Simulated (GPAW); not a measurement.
# LuZr (P-6m2) in GPAW: convergence with k mesh

Aim: find how far k mesh must go before the results for LuZr settle, at LDA. This setting moves, with any that are tied to it; all else stays.

Program: GPAW 26.7.0. These are calculated values, not measurements. Logs are shortened: lines on timing, memory, paths and dates and some standing lists are left out, and cuts for length are marked. The log counts tension as positive stress, the text compression.

## (1) The structure

Symmetry: P-6m2, No. 187, hexagonal system. Conventional cell: a = 3.372 Å, b = 3.372 Å, c = 5.261 Å, α = 90.00°, β = 90.00°, γ = 120.00°. Around Lu (site symmetry -6m2) lie 6 Zr at 3.27 Å and 6 Lu at 3.37 Å. Zr (site symmetry -6m2) is surrounded by 6 Lu at 3.27 Å and 6 Zr at 3.37 Å.

The cell comes from a database or a generator and needn't be the stable form of this composition.

## (2) With k mesh 2 × 2 × 1

run.py

```python
from ase.dft.bandgap import bandgap
from ase.io import read, write
from ase.units import GPa
from gpaw import GPAW, PW

atoms = read('POSCAR')

calc = GPAW(mode=PW(800),
            xc='LDA',
            kpts={'size': (2, 2, 1), 'gamma': True},
            occupations={'name': 'fermi-dirac', 'width': 0.05},
            nbands=35,
            convergence={'density': 1e-05, 'energy': 1e-05},
            maxiter=100,
            txt='gpaw.txt')
atoms.calc = calc
energy = atoms.get_potential_energy()
forces = atoms.get_forces()
stress = atoms.get_stress()
calc.write('gs.gpw')
write('result.traj', atoms)
print(f'Energy: {energy:.6f} eV')
print('Forces (eV/A):')
print(forces.round(4))
print('Stress (GPa):', (stress / GPa).round(3))
print('Fermi level:', round(calc.get_fermi_level(), 4), 'eV')
print(f'Gap: {bandgap(calc)[0]:.4f} eV, direct: {bandgap(calc, direct=True)[0]:.4f} eV')
```

POSCAR

```
LuZr
1.0
    3.3717317774      0.0000000000      0.0000000000
   -1.6858658887      2.9200053740      0.0000000000
    0.0000000000      0.0000000000      5.2614719100
Lu Zr
1 1
Direct
    0.0000000000      0.0000000000      0.0000000000
    0.3333333333      0.6666666667      0.5000000000
```

Potentials or basis: the program's PAW data sets (release 1.2.1) made for this functional, pw.

Command:

```console
> OMP_NUM_THREADS=1 python run.py
```

gpaw.txt:

```text
__  _  _
 | _ |_)|_||  |
 |__||  | ||/\| - 26.7.0

Input parameters:
  mode=PW(ecut=800.0),
  convergence={'density': 1e-05, 'energy': 1e-05},
  kpts=MonkhorstPack(size=(2, 2, 1), gamma=True),
  maxiter=100,
  nbands=35,
  occupations=Occupations(name='fermi-dirac', width=0.05),
  xc=XC(name='LDA')

Diagonalizing LCAO Hamiltonian
Converting LCAO to pw mode

         Zr

       Lu

Atoms  # Å, Bohr magnetons
|   | symbol |         x |        y |        z |    initial magnetic moments |
|---|--------|-----------|----------|----------|-----------------------------|
| 0 |     Lu |  0.000000 | 0.000000 | 0.000000 | ( 0.0000,  0.0000,  0.0000) |
| 1 |     Zr | -0.000000 | 1.946670 | 2.630736 | ( 0.0000,  0.0000,  0.0000) |

Unit cell  # Å
| periodic |         x |        y |        z |  lengths |     angles |
|----------|-----------|----------|----------|----------|------------|
|      yes |  3.371732 | 0.000000 | 0.000000 | 3.371732 |  90.000000 |
|      yes | -1.685866 | 2.920005 | 0.000000 | 3.371732 |  90.000000 |
|      yes |  0.000000 | 0.000000 | 5.261472 | 5.261472 | 120.000000 |

Number of symmetries: 12
Symmetry operations  # r_c * U_cc + t_c -> r_c
|    | kind |            matrix            |
|----|------|------------------------------|
|  0 |  σ   |  1, 1, 0,  0,-1, 0,  0, 0, 1 |
|  1 |  C2  |  1, 1, 0,  0,-1, 0,  0, 0,-1 |
|  2 |  E   |  1, 0, 0,  0, 1, 0,  0, 0, 1 |
|  3 |  σ   |  1, 0, 0,  0, 1, 0,  0, 0,-1 |
|  4 |  C3  |  0, 1, 0, -1,-1, 0,  0, 0, 1 |
|  5 |  S3  |  0, 1, 0, -1,-1, 0,  0, 0,-1 |
|  6 |  σ   |  0,-1, 0, -1, 0, 0,  0, 0, 1 |
|  7 |  C2  |  0,-1, 0, -1, 0, 0,  0, 0,-1 |
|  8 |  σ   | -1, 0, 0,  1, 1, 0,  0, 0, 1 |
|  9 |  C2  | -1, 0, 0,  1, 1, 0,  0, 0,-1 |
| 10 |  C3  | -1,-1, 0,  1, 0, 0,  0, 0, 1 |
| 11 |  S3  | -1,-1, 0,  1, 0, 0,  0, 0,-1 |

BZ-sampling:
  Number of BZ points: 4
  Number of IBZ points: 2

  Monkhorst-Pack size: [2, 2, 1]
  Monkhorst-Pack shift: [0.25, 0.25, 0.0]

K-points  # in reciprocal-cell coordinates
|   |                                coordinates |     weight |
|---|--------------------------------------------|------------|
| 0 | (  0.00000000,   0.00000000,   0.00000000) | 0.25000000 |
| 1 | (  0.50000000,   0.50000000,   0.00000000) | 0.75000000 |

Plane wave coefficients: 2662
Cutoff: 800.0 eV

Spin-components: 1 (collinear spins)
Bands:           35
Projectors:      14
Spin-degeneracy: 2
Datatype:        complex128

Parallelization:
  kpt:    1
  domain: 1
  band:   1

Density:
  Valence electrons: 37.0
  Components: 1
  Grid points: [24 24 35]
  Charge: 0.0  # |e|

Potential:
  Grid points: [24 24 35]

species:
  Lu:
    name:    Lutetium
    Z:       71.0
    valence: 25
    core:    46
    charge:  0.0  # [|e|]
    compensation charges:
      type: gauss
      rc: 0.35  # [Å]
      lmax: 2
    cutoffs:
      filter: 1.17  # [Å]
      core: 1.59  # [Å]
    projectors
    | kind |    occ | energy [eV] | rcut [Å] |
    |------|--------|-------------|----------|
    |   5s |  2.000 |     -61.195 |    1.164 |
    |   6s |  2.000 |      -4.801 |    1.164 |
    |   5p |  6.000 |     -31.786 |    1.164 |
    |   6p |  0.000 |      -1.396 |    1.164 |
    |   5d |  1.000 |      -1.916 |    1.164 |
    |   4f | 14.000 |      -9.801 |    1.164 |
    |    d |        |      25.296 |    1.164 |
    |    f |        |      17.411 |    1.164 |

    Using partial waves for Lu as LCAO basis

  Zr:
    name:    Zirconium
    Z:       40.0
    valence: 12
    core:    28
    charge:  0.0  # [|e|]
    compensation charges:
      type: gauss
      rc: 0.40  # [Å]
      lmax: 2
    cutoffs:
      filter: 2.39  # [Å]
      core: 1.59  # [Å]
    projectors
    | kind |    occ | energy [eV] | rcut [Å] |
    |------|--------|-------------|----------|
    |   4s |  2.000 |     -54.491 |    1.323 |
    |   5s |  2.000 |      -4.587 |    1.323 |
    |   4p |  6.000 |     -32.510 |    1.334 |
    |   5p |  0.000 |      -1.548 |    1.334 |
    |   4d |  2.000 |      -3.736 |    1.244 |
    |    d |        |      23.475 |    1.244 |

    Using partial waves for Zr as LCAO basis

Reference energy: -493833.721770  # eV

eigensolver:
  PPCG
  Converge bands: occupied
  niter=2

density mixing:
  MSR1-Mixer
  Pratt-step length: 0.05
  Maximum mixing coefficient: 0.75
  Old densities: 10
  SVD Regularization: 0.005
  Good broyden scale: 1.0
  Trust region scale: 1.0
  Backstep threshold: 4.0
  History deletion threshold: 6.0
  Fourier metric: weight=20.0, sigma=0.015

occupation numbers:
  Fermi-Dirac:
    width: 0.0500  # eV

poisson solver:
  ecut: 6400.0  # eV

xc functional:
  name: None

convergence criteria:
[... 6 lines left out ...]
|iter     | |      energy | eigst |  dens |
|---------|-|-------------|-------|-------|
|iter:   1| |  -14.637012 | -0.28 |       |
|iter:   2| |  -14.571121 | -2.56 | -1.46 |
|iter:   3| |  -14.303195 | -1.57 | -1.50 |
|iter:   4| |  -14.286002 | -2.67 | -1.94 |
|iter:   5| |  -14.281739 | -3.64 | -2.26 |
|iter:   6| |  -14.278186 | -4.02 | -2.44 |
|iter:   7| |  -14.278227 | -5.18 | -2.96 |
|iter:   8| |  -14.278227c| -6.48 | -3.70 |
|iter:   9| |  -14.278227c| -7.42c| -4.29 |
|iter:  10| |  -14.278227c| -7.55c| -4.90 |
|iter:  11| |  -14.278227c| -8.90c| -5.80c|

Converged in 11 steps
Energy contributions relative to reference atoms: (reference = -493833.721770)

Energy contributions:
  Kinetic:          -9.583204
  Coulomb:           7.143357
  Zero:              0.295822
  External:          0.000000
  Xc:              -12.134192
  Entropy:          -0.000021
  Spinorbit:         0.000000
  ----------------------------
  Free energy:     -14.278238
  Extrapolated:    -14.278227

dipole moment: (-10.935390, -11.535800, -24.121665)  # |e|*Ang

Fermi level: 8.776
Eigenvalues  # (at kpt = [0.000, 0.000, 0.000])
| band index |      eig [eV] | occ [0-2] |
|------------|---------------|-----------|
|          0 |       -47.366 |     2.000 |
|        ... |               |           |
|          9 |         3.861 |     2.000 |
|         10 |         3.908 |     2.000 |
|         11 |         3.908 |     2.000 |
|         12 |         3.911 |     2.000 |
|         13 |         3.913 |     2.000 |
|         14 |         3.913 |     2.000 |
[... 8 lines left out ...]
|         23 |        11.384 |     0.000 |
|         24 |        11.384 |     0.000 |
|        ... |               |           |
|         34 |        25.230 |     0.000 |

No gap
No difference between direct/indirect transitions

Forces  # eV/Ang
|        x |       y |       z |
|----------|---------|---------|
|  0.00000 | 0.00000 | 0.00000 |  # Lu   0
| -0.00000 | 0.00000 | 0.00000 |  # Zr   1

Stress tensor  # eV/Ang^3
|         x |         y |        z |
|-----------|-----------|----------|
|  0.050874 | -0.000000 | 0.000000 |
| -0.000000 |  0.050874 | 0.000000 |
|  0.000000 |  0.000000 | 0.111532 |

# Writing to gs.gpw (mode='')
```

Wall time 6.4 s (1 thread of Arm Neoverse V2, shared host); peak memory 0.2 GiB.

What came out:

```
Free energy            : -14.2782 eV
Pressure               : -11.4 GPa
Band gap on the k mesh : none (metal or under the smearing width)
```

## (3) With k mesh 3 × 3 × 2

run.py, as its differences from that of step 2:

```diff
@@ -9,3 +9,3 @@
             xc='LDA',
-            kpts={'size': (2, 2, 1), 'gamma': True},
+            kpts={'size': (3, 3, 2), 'gamma': True},
             occupations={'name': 'fermi-dirac', 'width': 0.05},
```

POSCAR is that of step 2.

Potentials or basis: the program's PAW data sets (release 1.2.1) made for this functional, pw.

Command:

```console
> OMP_NUM_THREADS=1 python run.py
```

Run time: 14 s. Hardware: 1 thread of Arm Neoverse V2, shared host; peak memory 0.21 GiB.

Results:

| Property | Result |
| --- | --- |
| Free energy | -12.6630 eV |
| Pressure | -7.2 GPa |
| Band gap on the k mesh | none (metal or under the smearing width) |

## (4) With k mesh 4 × 4 × 2

run.py, as its differences from that of step 3:

```diff
@@ -9,3 +9,3 @@
             xc='LDA',
-            kpts={'size': (3, 3, 2), 'gamma': True},
+            kpts={'size': (4, 4, 2), 'gamma': True},
             occupations={'name': 'fermi-dirac', 'width': 0.05},
```

POSCAR is that of step 3.

Command:

```console
> OMP_NUM_THREADS=1 python run.py
```

Wall time 17 s (1 thread of Arm Neoverse V2, shared host); peak memory 0.21 GiB.

What came out:

```
Free energy            : -12.5621 eV
Pressure               : -5.5 GPa
Band gap on the k mesh : none (metal or under the smearing width)
```

## (5) With k mesh 5 × 5 × 3

run.py, as its differences from that of step 4:

```diff
@@ -9,3 +9,3 @@
             xc='LDA',
-            kpts={'size': (4, 4, 2), 'gamma': True},
+            kpts={'size': (5, 5, 3), 'gamma': True},
             occupations={'name': 'fermi-dirac', 'width': 0.05},
```

POSCAR is that of step 4.

Command:

```console
> OMP_NUM_THREADS=1 python run.py
```

Wall time 21 s (1 thread of Arm Neoverse V2, shared host); peak memory 0.21 GiB.

Results (log left out):

- Free energy: -12.7195 eV
- Pressure: -6.2 GPa
- Band gap on the k mesh: none (metal or under the smearing width)

## (6) With k mesh 6 × 6 × 3

run.py, as its differences from that of step 5:

```diff
@@ -9,3 +9,3 @@
             xc='LDA',
-            kpts={'size': (5, 5, 3), 'gamma': True},
+            kpts={'size': (6, 6, 3), 'gamma': True},
             occupations={'name': 'fermi-dirac', 'width': 0.05},
```

POSCAR is that of step 5.

Potentials or basis: the program's PAW data sets (release 1.2.1) made for this functional, pw.

Command:

```console
> OMP_NUM_THREADS=1 python run.py
```

Wall time 28 s (1 thread of Arm Neoverse V2, shared host); peak memory 0.22 GiB.

Results (log left out):

```
Free energy            : -12.7129 eV
Pressure               : -6.4 GPa
Band gap on the k mesh : none (metal or under the smearing width)
```

## (7) With k mesh 7 × 7 × 4

run.py, as its differences from that of step 6:

```diff
@@ -9,3 +9,3 @@
             xc='LDA',
-            kpts={'size': (6, 6, 3), 'gamma': True},
+            kpts={'size': (7, 7, 4), 'gamma': True},
             occupations={'name': 'fermi-dirac', 'width': 0.05},
```

POSCAR is that of step 6.

Command:

```console
> OMP_NUM_THREADS=1 python run.py
```

It took 46 s on 1 thread of Arm Neoverse V2, shared host; peak memory 0.24 GiB.

It converged, with:

* Free energy: -12.6940 eV
* Pressure: -6.1 GPa
* Band gap on the k mesh: none (metal or under the smearing width)

## (8) With k mesh 8 × 8 × 5

run.py, as its differences from that of step 7:

```diff
@@ -9,3 +9,3 @@
             xc='LDA',
-            kpts={'size': (7, 7, 4), 'gamma': True},
+            kpts={'size': (8, 8, 5), 'gamma': True},
             occupations={'name': 'fermi-dirac', 'width': 0.05},
```

POSCAR is that of step 7.

Command:

```console
> OMP_NUM_THREADS=1 python run.py
```

Wall time 55 s (1 thread of Arm Neoverse V2, shared host); peak memory 0.25 GiB.

The run converged. Its results:

| Item | Value |
| --- | --- |
| Free energy | -12.7005 eV |
| Pressure | -6.2 GPa |
| Band gap on the k mesh | none (metal or under the smearing width) |

## (9) With k mesh 10 × 10 × 6

run.py, as its differences from that of step 8:

```diff
@@ -9,3 +9,3 @@
             xc='LDA',
-            kpts={'size': (8, 8, 5), 'gamma': True},
+            kpts={'size': (10, 10, 6), 'gamma': True},
             occupations={'name': 'fermi-dirac', 'width': 0.05},
```

POSCAR is that of step 8.

Potentials or basis: the program's PAW data sets (release 1.2.1) made for this functional, pw.

Command:

```console
> OMP_NUM_THREADS=1 python run.py
```

It took 1.7 min on 1 thread of Arm Neoverse V2, shared host; peak memory 0.29 GiB.

The run converged. Its results:

- Free energy: -12.6972 eV
- Pressure: -6.2 GPa
- Band gap on the k mesh: none (metal or under the smearing width)

## (10) With k mesh 12 × 12 × 7

run.py, as its differences from that of step 9:

```diff
@@ -9,3 +9,3 @@
             xc='LDA',
-            kpts={'size': (10, 10, 6), 'gamma': True},
+            kpts={'size': (12, 12, 7), 'gamma': True},
             occupations={'name': 'fermi-dirac', 'width': 0.05},
```

POSCAR is that of step 9.

Command:

```console
> OMP_NUM_THREADS=1 python run.py
```

It took 2.3 min on 1 thread of Arm Neoverse V2, shared host; peak memory 0.34 GiB.

The run converged. Its results:

```yaml
Free_energy: -12.7001 eV
Pressure: -6.2 GPa
Band_gap_on_the_k_mesh: none (metal or under the smearing width)
```

## (11) The series at a glance

| k mesh | energy less the tightest run, at zero smearing (meV/atom) | pressure (GPa) | SCF cycles | CPU time (s) | peak memory (GiB) |
| --- | --- | --- | --- | --- | --- |
| 2 × 2 × 1 | -795.20 | -11.39 | 11 | 6.4 | 0.2 |
| 3 × 3 × 2 | 22.84 | -7.23 | 11 | 14 | 0.21 |
| 4 × 4 × 2 | 72.69 | -5.48 | 11 | 17 | 0.21 |
| 5 × 5 × 3 | -10.61 | -6.24 | 11 | 21 | 0.21 |
| 6 × 6 × 3 | -5.00 | -6.41 | 11 | 28 | 0.22 |
| 7 × 7 × 4 | 3.44 | -6.13 | 11 | 46 | 0.24 |
| 8 × 8 × 5 | 0.43 | -6.18 | 11 | 55 | 0.25 |
| 10 × 10 × 6 | 1.71 | -6.17 | 11 | 100 | 0.29 |
| 12 × 12 × 7 | 0.00 | -6.20 | 11 | 140 | 0.34 |

Against the tightest run, the pressure stays within 0.1 GPa from 7 × 7 × 4 on. Not settled before the last step: the energy (to 1 meV/atom). Meshes of other sizes hit other points, so gaps and Fermi surfaces needn't settle smoothly. The tightest run that finished is the yardstick and may itself not be fully converged.

Caveats: one-centre terms of the f shell are cut off.
